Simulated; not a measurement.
**C3H9BO: single points with varied inputs**

How do the results and run time of C3H9BO respond when the settings are drawn wide?

Method: the settings change from run to run; program: unnamed code, Gaussian basis.

## (1) The relaxed structure

The geometry comes from an earlier relaxation with PBE0-D4 in a triple-zeta def2 set; it is a stationary point, not always the lowest conformer.

SMILES `BCCCO`, 14 atoms, charge 0, spin multiplicity 1.

Atoms are counted from 1 here; the program's logs count them from 0.

Bond lengths: B1–C2 1.548 Å, B1–H6 1.199 Å, B1–H7 1.198 Å, C2–C3 1.523 Å, C2–H8 1.098 Å, C2–H9 1.110 Å, C3–C4 1.517 Å, C3–H10 1.096 Å, C3–H11 1.095 Å, C4–O5 1.413 Å, C4–H12 1.100 Å, C4–H13 1.093 Å, O5–H14 0.960 Å. Angles: C2–B1–H6 121.0°, C2–B1–H7 120.3°, H6–B1–H7 118.6°, B1–C2–C3 118.3°, B1–C2–H8 111.8°, B1–C2–H9 99.9°, C3–C2–H8 111.7°, C3–C2–H9 109.6°, H8–C2–H9 103.8°, C2–C3–C4 113.7°, C2–C3–H10 109.6°, C2–C3–H11 109.6°, C4–C3–H10 108.0°, C4–C3–H11 109.1°, H10–C3–H11 106.6°, C3–C4–O5 113.2°, C3–C4–H12 109.8°, C3–C4–H13 110.0° and more.

## (2) r2SCANh/def2-SVPD

Set apart from the defaults: multiplicity 3, a point charge of 1.00 e beside it, D3(BJ) dispersion, high accuracy.

Input file in.yaml:

```yaml
crystal:
  periodic: [false, false, false]
  atoms:
    - {symbol: B, position_ang: [-0.967059, 0.715030, 1.929204]}
    - {symbol: C, position_ang: [-0.711979, 0.184627, 0.496970]}
    - {symbol: C, position_ang: [0.687031, -0.304391, 0.145519]}
    - {symbol: C, position_ang: [0.843564, -0.712519, -1.307590]}
    - {symbol: O, position_ang: [0.621340, 0.350211, -2.212105]}
    - {symbol: H, position_ang: [-0.059246, 1.066954, 2.629172]}
    - {symbol: H, position_ang: [-2.087045, 0.842478, 2.335432]}
    - {symbol: H, position_ang: [-1.483424, -0.531423, 0.184430]}
    - {symbol: H, position_ang: [-0.944405, 1.098463, -0.089406]}
    - {symbol: H, position_ang: [0.943395, -1.167721, 0.770208]}
    - {symbol: H, position_ang: [1.417484, 0.476909, 0.378200]}
    - {symbol: H, position_ang: [0.176522, -1.558210, -1.531578]}
    - {symbol: H, position_ang: [1.866151, -1.050153, -1.492228]}
    - {symbol: H, position_ang: [-0.315330, 0.560544, -2.207530]}
basis:
  gaussian: {orbitals: def2-SVPD, point_charges: [{charge: 1.00, position_ang: [4.821, -0.454, -0.937]}]}
magnetization: {spin_polarized: true, initial_magnetization: 2}
hamiltonian: {xc: {name: r2SCANh}, dispersion: d3bj}
accuracy: high
```

Started as:

```sh
> dft run in.yaml --threads 4 --pin off --events-out ev --progress --plain --max-ram 10444MiB
```

The log of the run:

```text
Warning: the engine holds no damping parameters fitted to this dispersion correction and functional, so the run takes those fitted to r2scanh beside the three-body term, which d3bj leaves out (hamiltonian.dispersion, under Limitations)
Functional definition: r2SCANh
  name "r2SCANh"
  cite "Bursch, Neugebauer, Ehlert & Grimme, J. Chem. Phys. 156, 134105 (2022) doi:10.1063/5.0086040"
  cite "Furness, Kaplan, Ning, Perdew & Sun, J. Phys. Chem. Lett. 11, 8208 (2020) doi:10.1021/acs.jpclett.0c02405"
  cite "Furness, Kaplan, Ning, Perdew & Sun, J. Phys. Chem. Lett. 11, 9248 (2020) doi:10.1021/acs.jpclett.0c03077"
  parent r2scan
  parameter a = 0.1
  parameter k0 = 0.174
  parameter k1 = 0.065
  parameter a1 = 4.9479
  exchange = (1 - a)*r2scan_x(k0 = k0, k1 = k1, a1 = a1) + a*exact_x
  correlation = r2scan_c
3597 factors; integrals over basis functions are off by at most 2.9e-9 eV
mean field evaluation 1: about -5958.4234 eV, gradient 4.4e1 eV
mean field evaluation 2: about -5938.7403 eV, gradient 7.5e1 eV
mean field evaluation 4: about -5963.9192 eV, gradient 1.9e1 eV
mean field evaluation 8: about -5967.4268 eV, gradient 1.4e0 eV
mean field evaluation 16: about -5967.5126 eV, gradient 1.2e-1 eV
mean field evaluation 32: about -5967.5140 eV, gradient 4.6e-5 eV
mean field evaluation 64: about -5967.1851 eV, gradient 2.4e0 eV
mean field -5967.51398170 eV, -219.3020939012 hartree, gradient 4.3e-8 eV, S^2 2.008084; 4 other end points of the search recorded, 0 dependent functions left out
reference -5967.51398591 eV, -219.3020940560 hartree; 21, 19 occupied and 154, 156 virtual orbitals, 3597 factors
Total energy: -5967.58838369 eV, -219.3048281238 hartree
```

Run time: 20 s. Hardware: 4 threads of Intel Xeon 6975P-C, shared host; peak memory 1.4 GiB.

⟨S²⟩ 2.008.

## (3) r2SCAN0/cc-pVTZ-DK

Set apart from the defaults: unrestricted orbitals, atoms shaken by 0.08 Å, D4 dispersion, high accuracy.

Input file in.yaml:

```yaml
crystal:
  periodic: [false, false, false]
  atoms:
    - {symbol: B, position_ang: [-0.934665, 0.771186, 1.940669]}
    - {symbol: C, position_ang: [-0.572945, 0.039574, 0.455243]}
    - {symbol: C, position_ang: [0.635693, -0.385621, 0.065497]}
    - {symbol: C, position_ang: [0.797779, -0.715410, -1.264240]}
    - {symbol: O, position_ang: [0.508659, 0.303747, -2.227604]}
    - {symbol: H, position_ang: [0.022953, 1.162868, 2.582312]}
    - {symbol: H, position_ang: [-2.164689, 0.725845, 2.310455]}
    - {symbol: H, position_ang: [-1.525462, -0.608022, 0.219772]}
    - {symbol: H, position_ang: [-0.994246, 1.040571, -0.195640]}
    - {symbol: H, position_ang: [0.948621, -1.156368, 0.791677]}
    - {symbol: H, position_ang: [1.316114, 0.425990, 0.423289]}
    - {symbol: H, position_ang: [0.207589, -1.514036, -1.688837]}
    - {symbol: H, position_ang: [1.880514, -1.088035, -1.425841]}
    - {symbol: H, position_ang: [-0.236412, 0.589892, -2.342229]}
basis:
  gaussian: {orbitals: cc-pVTZ-DK}
magnetization: {spin_polarized: true, initial_magnetization: 0}
hamiltonian: {xc: {name: r2SCAN0}, dispersion: d4}
accuracy: high
output: {forces: true}
```

Same command.

The log of the run, shortened:

```text
Functional definition: r2SCAN0
  name "r2SCAN0"
  cite "Bursch, Neugebauer, Ehlert & Grimme, J. Chem. Phys. 156, 134105 (2022) doi:10.1063/5.0086040"
  cite "Furness, Kaplan, Ning, Perdew & Sun, J. Phys. Chem. Lett. 11, 8208 (2020) doi:10.1021/acs.jpclett.0c02405"
  cite "Furness, Kaplan, Ning, Perdew & Sun, J. Phys. Chem. Lett. 11, 9248 (2020) doi:10.1021/acs.jpclett.0c03077"
  parent r2scan
[...]
5045 factors; integrals over basis functions are off by at most 2.0e-8 eV
[...]
mean field -5978.09651039 eV, -219.6909946575 hartree, gradient 2.7e-8 eV, S^2 0.000000; 0 other end points of the search recorded, 0 dependent functions left out
[...]
reference -5978.09651285 eV, -219.6909947481 hartree; 20, 20 occupied and 256, 256 virtual orbitals, 5045 factors
Total energy: -5978.16567993 eV, -219.6935365910 hartree
Relativity: scalar
[...]
Atom 4 at     0.508659     0.303747    -2.227604 Å, force    14.454587    -3.862474     1.926989 eV/Å
Atom 5 at     0.022953     1.162868     2.582312 Å, force    -0.734340     0.136695    -0.108025 eV/Å
Atom 6 at    -2.164689     0.725845     2.310455 Å, force     1.867279     0.434203    -0.467394 eV/Å
Atom 7 at    -1.525462    -0.608022     0.219772 Å, force     1.966431     0.597406     0.314710 eV/Å
Atom 8 at    -0.994246     1.040571    -0.195640 Å, force     1.170856    -1.992833     1.425350 eV/Å
Atom 9 at     0.948621    -1.156368     0.791677 Å, force     0.088412    -0.426511    -0.846393 eV/Å
Atom 10 at     1.316114     0.425990     0.423289 Å, force     0.187761    -0.418362    -0.901943 eV/Å
Atom 11 at     0.207589    -1.514036    -1.688837 Å, force    -0.401765    -0.939753     1.019898 eV/Å
Atom 12 at     1.880514    -1.088035    -1.425841 Å, force    -1.617769     1.042908    -0.190915 eV/Å
Atom 13 at    -0.236412     0.589892    -2.342229 Å, force   -12.908664     4.037075    -1.095922 eV/Å
Dipole moment:    -0.139263    -0.144088     0.136349 e Å
```

Wall time 20 s (4 threads of Intel Xeon 6975P-C, shared host); peak memory 2.9 GiB.

Largest force 15.085 eV/Å, dipole 1.16 D, ⟨S²⟩ 0.000.

## (4) B97M-V/aug-cc-pVTZ

Input file in.yaml:

```yaml
crystal:
  periodic: [false, false, false]
  atoms:
    - {symbol: B, position_ang: [-0.967059, 0.715030, 1.929204]}
    - {symbol: C, position_ang: [-0.711979, 0.184627, 0.496970]}
    - {symbol: C, position_ang: [0.687031, -0.304391, 0.145519]}
    - {symbol: C, position_ang: [0.843564, -0.712519, -1.307590]}
    - {symbol: O, position_ang: [0.621340, 0.350211, -2.212105]}
    - {symbol: H, position_ang: [-0.059246, 1.066954, 2.629172]}
    - {symbol: H, position_ang: [-2.087045, 0.842478, 2.335432]}
    - {symbol: H, position_ang: [-1.483424, -0.531423, 0.184430]}
    - {symbol: H, position_ang: [-0.944405, 1.098463, -0.089406]}
    - {symbol: H, position_ang: [0.943395, -1.167721, 0.770208]}
    - {symbol: H, position_ang: [1.417484, 0.476909, 0.378200]}
    - {symbol: H, position_ang: [0.176522, -1.558210, -1.531578]}
    - {symbol: H, position_ang: [1.866151, -1.050153, -1.492228]}
    - {symbol: H, position_ang: [-0.315330, 0.560544, -2.207530]}
basis:
  gaussian: {orbitals: aug-cc-pVTZ}
hamiltonian: {xc: {name: B97M-V}}
output: {forces: true}
```

Same command.

The log of the run, shortened:

```text
Functional definition: B97M-V
  name "B97M-V"
  cite "Mardirossian & Head-Gordon, J. Chem. Phys. 142, 074111 (2015) doi:10.1063/1.4907719"
  cite "Becke, J. Chem. Phys. 107, 8554 (1997) doi:10.1063/1.475007"
  cite "Vydrov & Van Voorhis, J. Chem. Phys. 133, 244103 (2010) doi:10.1063/1.3521275"
  # Of w^i u^j: cxij and so on, Table III.
[...]
  gx(w, u) = cx00 + cx01*u + cx02*u^2 + (cx10 + cx11*u)*w
  gss(w, u) = css00 + css02*u^2 + css10*w + (css32*w^3 + css42*w^4)*u^2
  gos(w, u) = cos00 + cos01*u + cos03*u^3 + cos10*w + cos32*w^3*u^2
[...]
      + integral(e_c_pw_mod_opposite_spin*gos(b97_w_opposite, b97_u_opposite)) + vv10(b, c)
1621 factors; their error is unknown
[...]
mean field -5982.35606297 eV, -219.8475303275 hartree, gradient 5.7e-5 eV, S^2 0.000000; 0 other end points of the search recorded, 0 dependent functions left out
[...]
Atom 4 at     0.621340     0.350211    -2.212105 Å, force    -0.108107     0.130645    -0.076599 eV/Å
Atom 5 at    -0.059246     1.066954     2.629172 Å, force    -0.067770    -0.025079    -0.045567 eV/Å
Atom 6 at    -2.087045     0.842478     2.335432 Å, force     0.097970    -0.002451    -0.016999 eV/Å
Atom 7 at    -1.483424    -0.531423     0.184430 Å, force     0.140222     0.120658     0.029314 eV/Å
Atom 8 at    -0.944405     1.098463    -0.089406 Å, force     0.029706    -0.149835     0.071393 eV/Å
Atom 9 at     0.943395    -1.167721     0.770208 Å, force    -0.040720     0.158495    -0.114086 eV/Å
Atom 10 at     1.417484     0.476909     0.378200 Å, force    -0.135917    -0.139972    -0.036635 eV/Å
Atom 11 at     0.176522    -1.558210    -1.531578 Å, force     0.112353     0.152160     0.039808 eV/Å
Atom 12 at     1.866151    -1.050153    -1.492228 Å, force    -0.220062     0.081354     0.015737 eV/Å
Atom 13 at    -0.315330     0.560544    -2.207530 Å, force     0.114124    -0.033032     0.012982 eV/Å
Dipole moment:    -0.196016    -0.174511     0.062931 e Å
```

Wall time 9 s (4 threads of Intel Xeon 6975P-C, shared host); peak memory 0.96 GiB.

Largest force 0.352 eV/Å, dipole 1.30 D.

## (5) r2SCAN50/6-31++G**

Set apart from the defaults: a grid of angular degree 47, high accuracy.

in.yaml, as its differences from that of step 4:

```diff
@@ -18,4 +18,5 @@
 basis:
-  gaussian: {orbitals: aug-cc-pVTZ}
-hamiltonian: {xc: {name: B97M-V}}
+  gaussian: {orbitals: "6-31++G**", final_grid: {core_spheres: 20, valence_spheres: 16, degree: 47}}
+hamiltonian: {xc: {name: r2SCAN50}}
+accuracy: high
 output: {forces: true}
```

Launched as before.

The log of the run, shortened:

```text
Functional definition: r2SCAN50
  name "r2SCAN50"
  cite "Bursch, Neugebauer, Ehlert & Grimme, J. Chem. Phys. 156, 134105 (2022) doi:10.1063/5.0086040"
  cite "Furness, Kaplan, Ning, Perdew & Sun, J. Phys. Chem. Lett. 11, 8208 (2020) doi:10.1021/acs.jpclett.0c02405"
  cite "Furness, Kaplan, Ning, Perdew & Sun, J. Phys. Chem. Lett. 11, 9248 (2020) doi:10.1021/acs.jpclett.0c03077"
  parent r2scan
[...]
3340 factors; integrals over basis functions are off by at most 3.5e-9 eV
[...]
mean field -5976.19897404 eV, -219.6212614827 hartree, gradient 4.0e-8 eV, S^2 0.000000; 0 other end points of the search recorded, 0 dependent functions left out
[...]
reference -5976.19897576 eV, -219.6212615459 hartree; 20, 20 occupied and 129, 129 virtual orbitals, 3340 factors
Total energy: -5976.19897576 eV, -219.6212615459 hartree
[...]
Atom 4 at     0.621340     0.350211    -2.212105 Å, force    -0.533176    -0.234825     0.347261 eV/Å
Atom 5 at    -0.059246     1.066954     2.629172 Å, force    -0.131890    -0.051061    -0.104034 eV/Å
Atom 6 at    -2.087045     0.842478     2.335432 Å, force     0.166815    -0.010937    -0.064024 eV/Å
Atom 7 at    -1.483424    -0.531423     0.184430 Å, force     0.173988     0.127211     0.085456 eV/Å
Atom 8 at    -0.944405     1.098463    -0.089406 Å, force     0.068867    -0.202192     0.138956 eV/Å
Atom 9 at     0.943395    -1.167721     0.770208 Å, force    -0.060840     0.176127    -0.147637 eV/Å
Atom 10 at     1.417484     0.476909     0.378200 Å, force    -0.164507    -0.163067    -0.063220 eV/Å
Atom 11 at     0.176522    -1.558210    -1.531578 Å, force     0.145979     0.237698     0.032677 eV/Å
Atom 12 at     1.866151    -1.050153    -1.492228 Å, force    -0.255042     0.101777     0.035355 eV/Å
Atom 13 at    -0.315330     0.560544    -2.207530 Å, force     0.548893    -0.084349    -0.038467 eV/Å
Dipole moment:    -0.245115    -0.192612     0.140078 e Å
```

Run time: 4.6 s. Hardware: 4 threads of Intel Xeon 6975P-C, shared host; peak memory 0.76 GiB.

Largest force 0.678 eV/Å, dipole 1.64 D.

## (6) PBE0/cc-pVTZ-DK

Options: charge +1, multiplicity 2, D4 dispersion, high accuracy, the search for lower states set to off.

in.yaml, as its differences from that of step 5:

```diff
@@ -18,5 +18,7 @@
 basis:
-  gaussian: {orbitals: "6-31++G**", final_grid: {core_spheres: 20, valence_spheres: 16, degree: 47}}
-hamiltonian: {xc: {name: r2SCAN50}}
+  gaussian: {orbitals: cc-pVTZ-DK}
+total_charge: 1
+magnetization: {spin_polarized: true, initial_magnetization: 1}
+hamiltonian: {xc: {name: PBE0}, dispersion: d4}
 accuracy: high
-output: {forces: true}
+scf: {lower_state_search: off}
```

The command is unchanged.

The log of the run, shortened:

```text
Functional definition: PBE0
  name "PBE0"
  cite "Adamo & Barone, J. Chem. Phys. 110, 6158 (1999) doi:10.1063/1.478522"
  cite "Perdew, Burke & Ernzerhof, Phys. Rev. Lett. 77, 3865 (1996) doi:10.1103/PhysRevLett.77.3865"
  parent pbe
[...]
5063 factors; integrals over basis functions are off by at most 3.2e-8 eV
[...]
mean field -5968.07250936 eV, -219.3226194141 hartree, gradient 8.7e-8 eV, S^2 0.754383; 0 other end points of the search recorded, 0 dependent functions left out
reference -5968.07251268 eV, -219.3226195363 hartree; 20, 19 occupied and 256, 257 virtual orbitals, 5063 factors
Total energy: -5968.23966470 eV, -219.3287622597 hartree
Relativity: scalar
Checks for a lower state left out: stability, starts, cluster_reference, orbital_swaps, neighbouring_geometries, increment
```

It took 14 s on 4 threads of Intel Xeon 6975P-C, shared host; peak memory 2.4 GiB.

⟨S²⟩ 0.754.

(Part 1 of 2 ends here.)
